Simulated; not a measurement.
# YbHgH2: from a guess to a relaxed structure, part 2 of 4

The task: take a trial cell of YbHgH2 to zero force and stress.

DFT PBE, scalar-relativistic, plane waves, PAW. Earlier steps stand in the parts before.

**3. Rough relaxation on the coarse mesh**

input.yaml reads:

```yaml
crystal:
  lattice:
    - [3.68112578, 0.0, 0.0]
    - [0.0, 2.33528851, 3.10836391]
    - [0.0, -2.33528851, 3.10836391]
  atoms:
    - { symbol: Yb, position: [0.5, 0.61272728, 0.61272728] }
    - { symbol: Hg, position: [0.0, 0.00291914, 0.00291914] }
    - { symbol: H, position: [0.5, 0.45605442, 0.14930014] }
    - { symbol: H, position: [0.5, 0.14930014, 0.45605442] }
basis:
  ecutwfc: 420
kpoints:
  mp_grid: { grid: [6, 6, 6] }
hamiltonian:
  xc: pbe
scf:
  occupations: { method: gaussian, width: 0.1 }
  lower_state_search: "off"
output:
  forces: true
  stress: true
  eigenvalues: true
relax:
  adjacent_minimum: "off"
  f_tol: 0.04
  max_steps: 70
  cell: { stress_tol: 0.4 }
```

Run with:

```sh
> dft run input.yaml --threads 1 --pin off --max-ram 2560MiB --backend cpu --events-out ev --progress --plain --runs-dir out
```

What it wrote:

```text
Warning: RAYON_NUM_THREADS=1 ignored (pool sized by the plan → 1); use --threads N
Engine: dft, aarch64-unknown-linux-gnu
Pseudopotentials: kind: paw
Pseudopotential: Yb, paw, valence charge 24, recommended cutoff 420 eV (normal), Yb.paw
Pseudopotential: Hg, paw, valence charge 20, recommended cutoff 420 eV (normal), Hg.paw
Pseudopotential: H, paw, valence charge 1, recommended cutoff 420 eV (normal), H.paw
Functional definition: PBE
  parameter kappa = 0.804
  parameter beta = 0.06672455060314922
  exchange = pbe_x(kappa = kappa, mu = beta*pi^2/3)
  correlation = pbe_c(beta = beta)
Crystal: 4 atoms, lattice volume = 53.442 Å³
Basis set: ecut = 420 eV, 1033 PW (Γ), exchange–correlation on 50×54×54 points (8 copies of the dense FFT grid, shifted against one another)
Bands: 28, of which v1, the nominal top of the filled ones, is band 23 counted from 1 (22 counted from 0)
Symmetry: 4 space group operations
Space group: Amm2 (ITA 38), of the structure as read, at distance tolerance 3.8e-5 Å
k-points: 52 of 216 (time reversal used)
Non-local potential: Yb, projectors of the file, l = 0: 3, l = 1: 2, l = 2: 2, l = 3: 3
Non-local potential: Hg, projectors of the file, l = 0: 3, l = 1: 2, l = 2: 2, l = 3: 1
Non-local potential: H, projectors of the file, l = 0: 2, l = 1: 1
PAW form: soft (Blöchl's): semilocal exchange-correlation on the pseudo side does not see the compensation charge
PAW one-centre angular grid: Yb, 590 points (default); XC on 64 Gauss nodes
PAW one-centre angular grid: Hg, 590 points (default); XC on 64 Gauss nodes
PAW one-centre angular grid: H, 110 points (default); XC on 64 Gauss nodes
Initial density: superposition of atomic densities (neutral atoms: chi_scale 0, normalization atom), corrected by the library's trained network
Initial wavefunctions: pseudopotential atomic-orbital guess
Functional: x = pbe(κ = 0.804, μ = 0.2195149727645171), c = pbe(β = 0.06672455060314922)
SCF iter   1: F=—  HF=-27639.834939 eV  |F-HF|=—  |Δ(HF+E_count)|=         —  Δρ=1.77e-2  dr2=1.63e-1  ethr=1.77e-3  ⟨swp⟩=5.9  Hψ=7046  notcnv=0
preconditioner: auto → Kerker (q_TF=auto, 2.661 Å⁻¹)  [metal: Δε(μ)=0.030 eV  Ē_g=10.552 eV  σ=0.100 eV  W_gap=0.17  n_scr=20 (ndim 8)  ℏωp=30.5 eV  f_vac=0.005  D(μ)=1.83/eV (n_scr^D=16)]
SCF iter   2: F=—  HF=-27639.821087 eV  |F-HF|=—  |Δ(HF+E_count)|=   1.39e-2  Δρ=7.71e-3  dr2=3.50e-2  ethr=3.55e-4  ⟨swp⟩=1.9  Hψ=2097  notcnv=0  defer=1
SCF iter   3: F=—  HF=-27639.815089 eV  |F-HF|=—  |Δ(HF+E_count)|=   6.00e-3  Δρ=2.12e-3  dr2=3.69e-3  ethr=7.61e-5  ⟨swp⟩=2.0  Hψ=2151  notcnv=0  defer=1
SCF iter   4: F=—  HF=-27639.815182 eV  |F-HF|=—  |Δ(HF+E_count)|=   9.24e-5  Δρ=6.66e-4  dr2=1.90e-4  ethr=8.02e-6  ⟨swp⟩=2.0  Hψ=1965  notcnv=0  defer=1
SCF iter   5: F=—  HF=-27639.815343 eV  |F-HF|=—  |Δ(HF+E_count)|=   1.61e-4  Δρ=3.58e-4  dr2=4.43e-5  ethr=4.12e-7  ⟨swp⟩=2.0  Hψ=2429  notcnv=0  defer=1
SCF iter   6: F=—  HF=-27639.815329 eV  |F-HF|=—  |Δ(HF+E_count)|=   1.38e-5  Δρ=1.33e-4  dr2=7.17e-6  ethr=9.64e-8  ⟨swp⟩=2.1  Hψ=2555  notcnv=0  defer=1
SCF iter   7: F=—  HF=-27639.815331 eV  |F-HF|=—  |Δ(HF+E_count)|=   1.49e-6  Δρ=4.70e-5  dr2=1.17e-6  ethr=1.56e-8  ⟨swp⟩=2.1  Hψ=2451  notcnv=0  defer=1
SCF iter   8: F=—  HF=-27639.815331 eV  |F-HF|=—  |Δ(HF+E_count)|=   1.17e-7  Δρ=2.51e-5  dr2=2.48e-7  ethr=2.54e-9  ⟨swp⟩=2.0  Hψ=2517  notcnv=0  defer=1
SCF iter   9: F=-27639.815331 eV  HF=-27639.815331 eV  |F-HF|=4.14e-8  |Δ(HF+E_count)|=   1.11e-8  Δρ=8.68e-6  dr2=3.35e-8  ethr=2.17e-10  ⟨swp⟩=9.9  Hψ=8099  notcnv=0
SCF 1 converged in 9 iterations: F = -27639.815331 eV  dr2 = 3.35e-8
relax step   1: F+E_penalty+E_count = -27639.81533103 eV  Δ(F+E_penalty+E_count) = +0.000e0 eV  max|allowed force component| = 7.681e-1 eV/Å  Δτ_max = 0.0000 Å  P = +10.912 GPa  Ω = 53.442 Å³  (9 SCF iters, dr2 threshold 1.00e-7 eV, accepted)
Crystal: 4 atoms, lattice volume = 60.039 Å³
Basis set: ecut = 420 eV, 1191 PW (Γ), exchange–correlation on 50×54×54 points (8 copies of the dense FFT grid, shifted against one another)
Initial density: handed on by an earlier stage of this run
Initial wavefunctions: those handed on with the density
iter 1 solved again at ethr=1.04e-3 eV; its pass at ethr=3.10e-3 eV (dr2=4.80e-1 eV) is discarded
SCF iter   1: F=—  HF=-27640.194976 eV  |F-HF|=—  |Δ(HF+E_count)|=         —  Δρ=3.07e-2  dr2=4.63e-1  ethr=1.04e-3  ⟨swp⟩=2.0  Hψ=10616  notcnv=0
preconditioner: auto → LDOS  [metal: Δε(μ)=0.078 eV  Ē_g=10.328 eV  σ=0.100 eV  W_gap=0.38  n_scr=22 (ndim 8)  ℏωp=28.8 eV  f_vac=0.010  D(μ)=1.46/eV (n_scr^D=8)  β→1.0]
SCF iter   2: F=—  HF=-27640.734024 eV  |F-HF|=—  |Δ(HF+E_count)|=   5.39e-1  Δρ=1.43e-1  dr2=1.05e1  ethr=1.01e-3  ⟨swp⟩=3.9  Hψ=3475  notcnv=0  recentre
preconditioner: auto → Kerker (q_TF=auto, 2.610 Å⁻¹)  [metal: Δε(μ)=0.016 eV  Ē_g=9.758 eV  σ=0.100 eV  W_gap=0.09  n_scr=22 (ndim 8)  ℏωp=28.8 eV  f_vac=0.009  D(μ)=13.31/eV (n_scr^D=252)  β→0.5]
SCF iter   3: F=—  HF=-27640.157519 eV  |F-HF|=—  |Δ(HF+E_count)|=   5.77e-1  Δρ=2.36e-2  dr2=2.76e-1  ethr=1.01e-3  ⟨swp⟩=3.2  Hψ=4169  notcnv=0  defer=16
SCF iter   4: F=—  HF=-27640.125189 eV  |F-HF|=—  |Δ(HF+E_count)|=   3.23e-2  Δρ=9.09e-3  dr2=4.42e-2  ethr=6.00e-4  ⟨swp⟩=3.0  Hψ=2788  notcnv=0  defer=33
SCF iter   5: F=—  HF=-27640.121976 eV  |F-HF|=—  |Δ(HF+E_count)|=   3.21e-3  Δρ=2.39e-3  dr2=2.20e-3  ethr=9.61e-5  ⟨swp⟩=2.5  Hψ=2385  notcnv=0  defer=33
SCF iter   6: F=—  HF=-27640.121657 eV  |F-HF|=—  |Δ(HF+E_count)|=   3.19e-4  Δρ=2.29e-3  dr2=2.16e-3  ethr=4.78e-6  ⟨swp⟩=2.7  Hψ=3031  notcnv=0  defer=33
SCF iter   7: F=—  HF=-27640.121863 eV  |F-HF|=—  |Δ(HF+E_count)|=   2.06e-4  Δρ=2.19e-3  dr2=2.37e-3  ethr=4.70e-6  ⟨swp⟩=2.0  Hψ=1632  notcnv=0  defer=33
SCF iter   8: F=—  HF=-27640.121826 eV  |F-HF|=—  |Δ(HF+E_count)|=   3.74e-5  Δρ=1.70e-3  dr2=1.55e-3  ethr=4.70e-6  ⟨swp⟩=1.1  Hψ=1421  notcnv=0  defer=33
SCF iter   9: F=—  HF=-27640.121744 eV  |F-HF|=—  |Δ(HF+E_count)|=   8.14e-5  Δρ=1.15e-3  dr2=7.38e-4  ethr=3.36e-6  ⟨swp⟩=1.1  Hψ=1448  notcnv=0  defer=33
SCF iter  10: F=—  HF=-27640.121684 eV  |F-HF|=—  |Δ(HF+E_count)|=   6.03e-5  Δρ=1.55e-4  dr2=9.77e-6  ethr=1.60e-6  ⟨swp⟩=1.5  Hψ=1803  notcnv=0  defer=33
SCF iter  11: F=—  HF=-27640.121684 eV  |F-HF|=—  |Δ(HF+E_count)|=   4.12e-7  Δρ=7.39e-5  dr2=2.54e-6  ethr=2.12e-8  ⟨swp⟩=2.9  Hψ=3157  notcnv=0  defer=33
SCF iter  12: F=-27640.121683 eV  HF=-27640.121683 eV  |F-HF|=5.88e-8  |Δ(HF+E_count)|=   4.34e-7  Δρ=1.60e-5  dr2=1.67e-7  ethr=8.70e-10  ⟨swp⟩=10.8  Hψ=10836  notcnv=0
SCF 2 converged in 12 iterations: F = -27640.121683 eV  dr2 = 1.67e-7
relax step   2: F+E_penalty+E_count = -27640.12168310 eV  Δ(F+E_penalty+E_count) = -3.064e-1 eV  max|allowed force component| = 3.839e-1 eV/Å  Δτ_max = 0.0665 Å  P = +3.637 GPa  Ω = 60.039 Å³  energy of the carried Pulay correction = -4.493e-3 eV  (12 SCF iters, dr2 threshold 4.00e-7 eV, accepted)
Crystal: 4 atoms, lattice volume = 65.070 Å³
Basis set: ecut = 420 eV, 1271 PW (Γ), exchange–correlation on 50×54×54 points (8 copies of the dense FFT grid, shifted against one another)
iter 1 solved again at ethr=5.74e-4 eV; its pass at ethr=3.10e-3 eV (dr2=2.64e-1 eV) is discarded
SCF iter   1: F=—  HF=-27640.369798 eV  |F-HF|=—  |Δ(HF+E_count)|=         —  Δρ=2.08e-2  dr2=2.59e-1  ethr=5.74e-4  ⟨swp⟩=1.6  Hψ=10580  notcnv=0
preconditioner: auto → LDOS  [metal: Δε(μ)=0.035 eV  Ē_g=10.015 eV  σ=0.100 eV  W_gap=0.19  n_scr=22 (ndim 8)  ℏωp=27.6 eV  f_vac=0.017  D(μ)=1.67/eV (n_scr^D=8)  β→1.0]
SCF iter   2: F=—  HF=-27640.502858 eV  |F-HF|=—  |Δ(HF+E_count)|=   1.33e-1  Δρ=6.61e-2  dr2=2.46e0  ethr=5.62e-4  ⟨swp⟩=3.8  Hψ=3493  notcnv=0  recentre
SCF iter   3: F=—  HF=-27640.334432 eV  |F-HF|=—  |Δ(HF+E_count)|=   1.68e-1  Δρ=1.55e-2  dr2=1.33e-1  ethr=5.62e-4  ⟨swp⟩=3.1  Hψ=4259  notcnv=0  defer=25
SCF iter   4: F=—  HF=-27640.319004 eV  |F-HF|=—  |Δ(HF+E_count)|=   1.54e-2  Δρ=3.14e-3  dr2=5.83e-3  ethr=2.89e-4  ⟨swp⟩=2.8  Hψ=2558  notcnv=0  defer=25
SCF iter   5: F=—  HF=-27640.317924 eV  |F-HF|=—  |Δ(HF+E_count)|=   1.08e-3  Δρ=2.36e-3  dr2=3.51e-3  ethr=1.27e-5  ⟨swp⟩=3.2  Hψ=3613  notcnv=0  defer=25
SCF iter   6: F=—  HF=-27640.317878 eV  |F-HF|=—  |Δ(HF+E_count)|=   4.63e-5  Δρ=1.85e-3  dr2=2.14e-3  ethr=7.63e-6  ⟨swp⟩=1.2  Hψ=1459  notcnv=0  defer=25
SCF iter   7: F=—  HF=-27640.317754 eV  |F-HF|=—  |Δ(HF+E_count)|=   1.24e-4  Δρ=5.78e-4  dr2=2.17e-4  ethr=4.65e-6  ⟨swp⟩=1.3  Hψ=1463  notcnv=0  defer=25
SCF iter   8: F=—  HF=-27640.317766 eV  |F-HF|=—  |Δ(HF+E_count)|=   1.27e-5  Δρ=1.32e-4  dr2=7.03e-6  ethr=4.72e-7  ⟨swp⟩=2.2  Hψ=2448  notcnv=0  defer=25
SCF iter   9: F=—  HF=-27640.317765 eV  |F-HF|=—  |Δ(HF+E_count)|=   1.16e-6  Δρ=6.30e-5  dr2=1.96e-6  ethr=1.53e-8  ⟨swp⟩=3.2  Hψ=3283  notcnv=0  defer=25
SCF iter  10: F=—  HF=-27640.317766 eV  |F-HF|=—  |Δ(HF+E_count)|=   8.60e-7  Δρ=3.36e-5  dr2=7.27e-7  ethr=4.26e-9  ⟨swp⟩=2.6  Hψ=2718  notcnv=0  defer=25
SCF iter  11: F=—  HF=-27640.317766 eV  |F-HF|=—  |Δ(HF+E_count)|=   6.81e-9  Δρ=3.07e-5  dr2=4.69e-7  ethr=8.70e-10  ⟨swp⟩=10.5  Hψ=8292  notcnv=0
SCF iter  12: F=-27640.317766 eV  HF=-27640.317766 eV  |F-HF|=8.47e-8  |Δ(HF+E_count)|=   3.35e-8  Δρ=1.52e-5  dr2=1.28e-7  ethr=8.70e-10  ⟨swp⟩=5.1  Hψ=6287  notcnv=0
SCF 3 converged in 12 iterations: F = -27640.317766 eV  dr2 = 1.28e-7
relax step   3: F+E_penalty+E_count = -27640.31776592 eV  Δ(F+E_penalty+E_count) = -1.961e-1 eV  max|allowed force component| = 2.266e-1 eV/Å  Δτ_max = 0.1671 Å  P = +1.450 GPa  Ω = 65.070 Å³  energy of the carried Pulay correction = -7.587e-3 eV  (12 SCF iters, dr2 threshold 4.00e-7 eV, accepted)
[... from here on, the SCF cycles and remarks between the steps are left out ...]
relax step   4: F+E_penalty+E_count = -27640.38783689 eV  Δ(F+E_penalty+E_count) = -7.007e-2 eV  max|allowed force component| = 5.371e-1 eV/Å  Δτ_max = 0.1952 Å  P = +0.539 GPa  Ω = 68.833 Å³  energy of the carried Pulay correction = -9.736e-3 eV  (10 SCF iters, dr2 threshold 4.00e-7 eV, accepted)
relax step   5: F+E_penalty+E_count = -27640.41201445 eV  Δ(F+E_penalty+E_count) = -2.418e-2 eV  max|allowed force component| = 7.941e-2 eV/Å  Δτ_max = 0.0859 Å  P = -0.025 GPa  Ω = 71.250 Å³  energy of the carried Pulay correction = -1.105e-2 eV  (12 SCF iters, dr2 threshold 4.00e-7 eV, accepted)
relax step   6: F+E_penalty+E_count = -27640.41481433 eV  Δ(F+E_penalty+E_count) = -2.800e-3 eV  max|allowed force component| = 3.974e-2 eV/Å  Δτ_max = 0.0090 Å  P = +0.058 GPa  Ω = 70.877 Å³  energy of the carried Pulay correction = -1.085e-2 eV  (10 SCF iters, dr2 threshold 4.00e-7 eV, accepted)
relax step   7: F+E_penalty+E_count = -27640.41575586 eV  Δ(F+E_penalty+E_count) = -9.415e-4 eV  max|allowed force component| = 5.843e-2 eV/Å  Δτ_max = 0.0260 Å  P = -0.059 GPa  Ω = 71.085 Å³  energy of the carried Pulay correction = -1.096e-2 eV  (11 SCF iters, accepted)
relax step   8: F+E_penalty+E_count = -27640.41589053 eV  Δ(F+E_penalty+E_count) = -1.347e-4 eV  max|allowed force component| = 1.037e-1 eV/Å  Δτ_max = 0.0750 Å  P = -0.238 GPa  Ω = 71.252 Å³  energy of the carried Pulay correction = -1.105e-2 eV  (12 SCF iters, dr2 threshold 2.13e-7 eV, accepted)
relax step   9: F+E_penalty+E_count = -27640.41847046 eV  Δ(F+E_penalty+E_count) = -2.580e-3 eV  max|allowed force component| = 8.379e-3 eV/Å  Δτ_max = 0.0737 Å  P = +0.116 GPa  Ω = 70.738 Å³  energy of the carried Pulay correction = -1.077e-2 eV  (9 SCF iters, dr2 threshold 4.00e-7 eV, accepted)
relax step  10: F+E_penalty+E_count = -27640.44956277 eV  Δ(F+E_penalty+E_count) = -3.109e-2 eV  max|allowed force component| = 7.663e-3 eV/Å  Δτ_max = 0.0000 Å  P = +0.707 GPa  Ω = 70.738 Å³  stress off target by 1.18e0 GPa  SCF on the basis re-selected at this cell (its energy is not comparable with the rows above)  (10 SCF iters)
relax step  11: F+E_penalty+E_count = -27640.45823885 eV  Δ(F+E_penalty+E_count) = -8.676e-3 eV  max|allowed force component| = 9.185e-3 eV/Å  Δτ_max = 0.0142 Å  P = +0.269 GPa  Ω = 72.672 Å³  energy of the carried Pulay correction = -1.150e-3 eV  (10 SCF iters, dr2 threshold 4.00e-7 eV, accepted)
relax step  12: F+E_penalty+E_count = -27640.46279283 eV  Δ(F+E_penalty+E_count) = -4.554e-3 eV  max|allowed force component| = 1.396e-2 eV/Å  Δτ_max = 0.0736 Å  P = +0.025 GPa  Ω = 74.947 Å³  energy of the carried Pulay correction = -2.606e-3 eV  (10 SCF iters, dr2 threshold 4.00e-7 eV, accepted)
iter 1 solved again at ethr=1.97e-8 eV; its pass at ethr=3.10e-3 eV (dr2=9.06e-6 eV) is discarded
SCF iter   1: F=—  HF=-27640.464651 eV  |F-HF|=—  |Δ(HF+E_count)|=         —  Δρ=3.36e-4  dr2=5.60e-6  ethr=1.97e-8  ⟨swp⟩=4.1  Hψ=12343  notcnv=0
preconditioner: auto → LDOS  [insulator: Δε(μ)=0.136 eV  Ē_g=9.630 eV  σ=0.100 eV  W_gap=0.54  n_scr=22 (ndim 8)  ℏωp=25.7 eV  f_vac=0.026  D(μ)=2.68/eV (n_scr^D=22)  ε∞_Penn≈8.1  β→1.0]
SCF iter   2: F=—  HF=-27640.465577 eV  |F-HF|=—  |Δ(HF+E_count)|=   9.25e-4  Δρ=6.35e-4  dr2=2.87e-4  ethr=1.22e-8  ⟨swp⟩=3.0  Hψ=2968  notcnv=0
SCF iter   3: F=—  HF=-27640.465559 eV  |F-HF|=—  |Δ(HF+E_count)|=   1.75e-5  Δρ=2.10e-4  dr2=3.45e-5  ethr=1.22e-8  ⟨swp⟩=2.2  Hψ=2467  notcnv=0
SCF iter   4: F=—  HF=-27640.465562 eV  |F-HF|=—  |Δ(HF+E_count)|=   3.25e-6  Δρ=2.55e-4  dr2=4.51e-5  ethr=1.22e-8  ⟨swp⟩=2.2  Hψ=1979  notcnv=0
SCF iter   5: F=—  HF=-27640.465556 eV  |F-HF|=—  |Δ(HF+E_count)|=   6.44e-6  Δρ=5.60e-6  dr2=2.01e-8  ethr=1.22e-8  ⟨swp⟩=2.0  Hψ=2152  notcnv=0
SCF iter   6: F=—  HF=-27640.465561 eV  |F-HF|=—  |Δ(HF+E_count)|=   5.24e-6  Δρ=4.97e-6  dr2=1.42e-8  ethr=4.37e-11  ⟨swp⟩=2.5  Hψ=2695  notcnv=0
SCF iter   7: F=-27640.465561 eV  HF=-27640.465561 eV  |F-HF|=1.11e-9  |Δ(HF+E_count)|=   2.16e-8  Δρ=1.04e-6  dr2=7.62e-10  ethr=5.57e-12  ⟨swp⟩=5.0  Hψ=7582  notcnv=0
SCF 13 converged in 7 iterations: F = -27640.465561 eV  dr2 = 7.62e-10
relax step  13: F+E_penalty+E_count = -27640.46556106 eV  Δ(F+E_penalty+E_count) = -2.768e-3 eV  max|allowed force component| = 1.384e-2 eV/Å  Δτ_max = 0.0000 Å  P = +0.022 GPa  Ω = 74.947 Å³  stress off target by 1.22e-1 GPa  SCF on the basis re-selected at this cell (its energy is not comparable with the rows above)  (7 SCF iters)
basis re-selected at this cell: Δ(F+E_penalty+E_count) = -2.768e-3 eV, ΔP = -0.003 GPa vs the last step (what re-selecting the basis moved, of the pressure what is left beyond the Pulay correction that the steps carried, after the strain that the cell walked since its last selection, with what the two solves' SCF thresholds leave and, on support functions, any second-order correction that the steps lacked; it is no measure of the basis error at this ecutwfc). This SCF's stress stands 1.22e-1 GPa from its target on what of the cell is left free (relax.cell.stress_tol is 4.00e-1 GPa) and its largest allowed force component is 1.38e-2 eV/Å (relax.f_tol is 4.00e-2 eV/Å): within both
SCF converged after 7 iterations
Free energy (F): -27640.465561 eV
Harris-Foulkes:  -27640.465561 eV  (|F-HF|=1.11e-9)
Internal energy: -27640.452177 eV  (E = F + TS)
E sigma→0 (E₀):  -27640.458869 eV
Entropy (-TS):   -0.013384 eV (-3.346 meV/atom)
Fermi energy:    9.158515 eV
--- Per-component energies (eV) ---
  E_band       = -522.123894
  E_kinetic    = 989.281091
  E_local      = -9547.220697  (includes V_loc(G=0)·N_el)
  E_nonlocal   = 618.526775
  E_hartree    = 4114.921274
  E_xc         = -403.144287
  E_vxc        = -490.574500  (∫ρ·V_xc dr)
  E_paw        = -17296.421502  (= ΣΔE_a)
  E_vpaw       = -321.979430  (= ΣTr[D̂ρ^β])
  E_aug_tail   = -0.001515  (compensation charges beyond the density's cutoff)
  E_ewald      = -6116.393316
  E_smearing   = -0.013384  (= −TS)
  E_closure    = 0.000000  (closes the sum)
  Σ components = -27640.465561   (vs F -27640.465561, Δ=0.00e0)
--- Forces (eV/Å), atoms counted from 1 ---
  atom   1  Yb     0.00000000     0.00000000     0.01383775
  atom   2  Hg    -0.00000000     0.00000000    -0.00980248
  atom   3  H      0.00000000     0.00315074    -0.00201356
  atom   4  H     -0.00000000    -0.00315074    -0.00201356
  max |Σ_I F_I| component: 8.15e-6 eV/Å
--- Stress (GPa, compression-positive) ---
        0.089113      -0.000000       0.000000
       -0.000000       0.097188       0.000000
        0.000000       0.000000      -0.121684
  P = ⅓ Tr σ = 0.0215 GPa (0.215 kbar)
--- Band table (eV; the first three rows and the last of 52) ---
  k-point 0: bands = ["-105.5474", "-54.0250", "-53.9811", "-53.9583", "-42.1783", "-14.6460", "-14.4444", "-14.3810", "2.0128", "2.3469", "2.4651", "2.5628", "2.6121", "2.7053", "6.1493", "7.5501", "8.8318", "8.8323", "8.8414", "8.8508", "8.8836", "8.9145", "8.9276", "11.9395", "12.4002", "13.3692", "13.5809", "14.0587"]
  k-point 1: bands = ["-105.5474", "-54.0251", "-53.9812", "-53.9583", "-42.1779", "-14.6448", "-14.4594", "-14.3934", "2.2447", "2.3857", "2.5359", "2.5597", "2.6304", "2.6931", "6.1359", "7.6601", "8.8395", "8.8444", "8.8597", "8.8604", "8.9069", "8.9163", "8.9286", "10.9692", "11.6482", "12.9427", "14.1203", "14.6101"]
  k-point 2: bands = ["-105.5474", "-54.0251", "-53.9813", "-53.9583", "-42.1770", "-14.6423", "-14.5034", "-14.4032", "2.4322", "2.4737", "2.5465", "2.5641", "2.6763", "3.2660", "5.6864", "8.0395", "8.8497", "8.8546", "8.8694", "8.8802", "8.9168", "8.9312", "9.0698", "9.7447", "11.2032", "12.4684", "14.0736", "15.0758"]
  k-point 51: bands = ["-105.5474", "-54.0253", "-53.9816", "-53.9583", "-42.1746", "-14.6585", "-14.5258", "-14.5026", "2.4106", "2.4199", "2.4422", "2.7644", "2.7794", "6.5622", "6.7827", "7.6270", "8.8470", "8.8731", "8.8895", "8.8910", "8.9283", "8.9392", "9.0768", "9.3688", "9.4008", "9.4780", "13.0846", "13.4232"]
--- Relaxed structure (11 steps of the walk, 11 accepted, 2 SCFs on fresh bases) ---
  F+E_penalty+E_count = -27640.46556106 eV   max|allowed force component| = 1.384e-2 eV/Å   (the final SCF, on the basis selected at the relaxed cell)
  cell:  # Å, volume = 74.9468 Å³
    - [4.472307329850749, -8.356859393352658e-32, -2.635045754660748e-32]
    - [-7.52659933450256e-32, 2.6502782058454355, 3.161547579145551]
    - [3.0765035678829335e-32, -2.6502782058454355, 3.161547579145551]
  atoms:
    - { symbol: Yb, position: [0.5, 0.563959292661971, 0.563959292661971] }
    - { symbol: Hg, position: [-6.539880934152819e-36, 0.010202374448687454, 0.010202374448687454] }
    - { symbol: H, position: [0.5, 0.5854719583781827, 0.06136735451115921] }
    - { symbol: H, position: [0.5, 0.0613673545111591, 0.5854719583781827] }
```

It took 3.2 min on 1 thread of Arm Neoverse V1, shared host; peak memory 0.44 GiB.

The steps of the relaxation:

| step | E - E(step 1) (eV/cell) | largest force component (eV/Å) | pressure (GPa) | volume (Å³) |
| --- | --- | --- | --- | --- |
| 1 | 0.0000 | 0.7681 | 10.91 | 53.44 |
| 2 | -0.3064 | 0.3839 | 3.64 | 60.04 |
| 3 | -0.5024 | 0.2266 | 1.45 | 65.07 |
| 4 | -0.5725 | 0.5371 | 0.54 | 68.83 |
| 5 | -0.5967 | 0.0794 | -0.03 | 71.25 |
| 6 | -0.5995 | 0.0397 | 0.06 | 70.88 |
| 7 | -0.6004 | 0.0584 | -0.06 | 71.08 |
| 8 | -0.6006 | 0.1037 | -0.24 | 71.25 |
| 9 | -0.6031 | 0.0084 | 0.12 | 70.74 |
| 10 | -0.6342 | 0.0077 | 0.71 | 70.74 |
| 11 | -0.6429 | 0.0092 | 0.27 | 72.67 |
| 12 | -0.6475 | 0.0140 | 0.02 | 74.95 |
| 13 | -0.6502 | 0.0138 | 0.02 | 74.95 |

Step 1 is the start. Steps 10, 13 each repeat the geometry before them on a plane-wave basis chosen anew, so the energy can jump there without any move.

Lengths and angles in the start's conventional setting:

|  | before | after | change |
| --- | --- | --- | --- |
| a (Å) | 3.681 | 4.472 | +21.5 % |
| b (Å) | 4.671 | 5.301 | +13.5 % |
| c (Å) | 6.217 | 6.323 | +1.7 % |
| volume (Å³/atom) | 13.36 | 18.74 | +40.2 % |
| shortest distance (Å) | 1.433 | 2.060 | +43.8 % |
| space group (0.01 Å) | Amm2 | Amm2 | same |

The run keeps the 4 symmetry operations of the start, so it could not have lowered the symmetry.

[end of part 2 of 4]
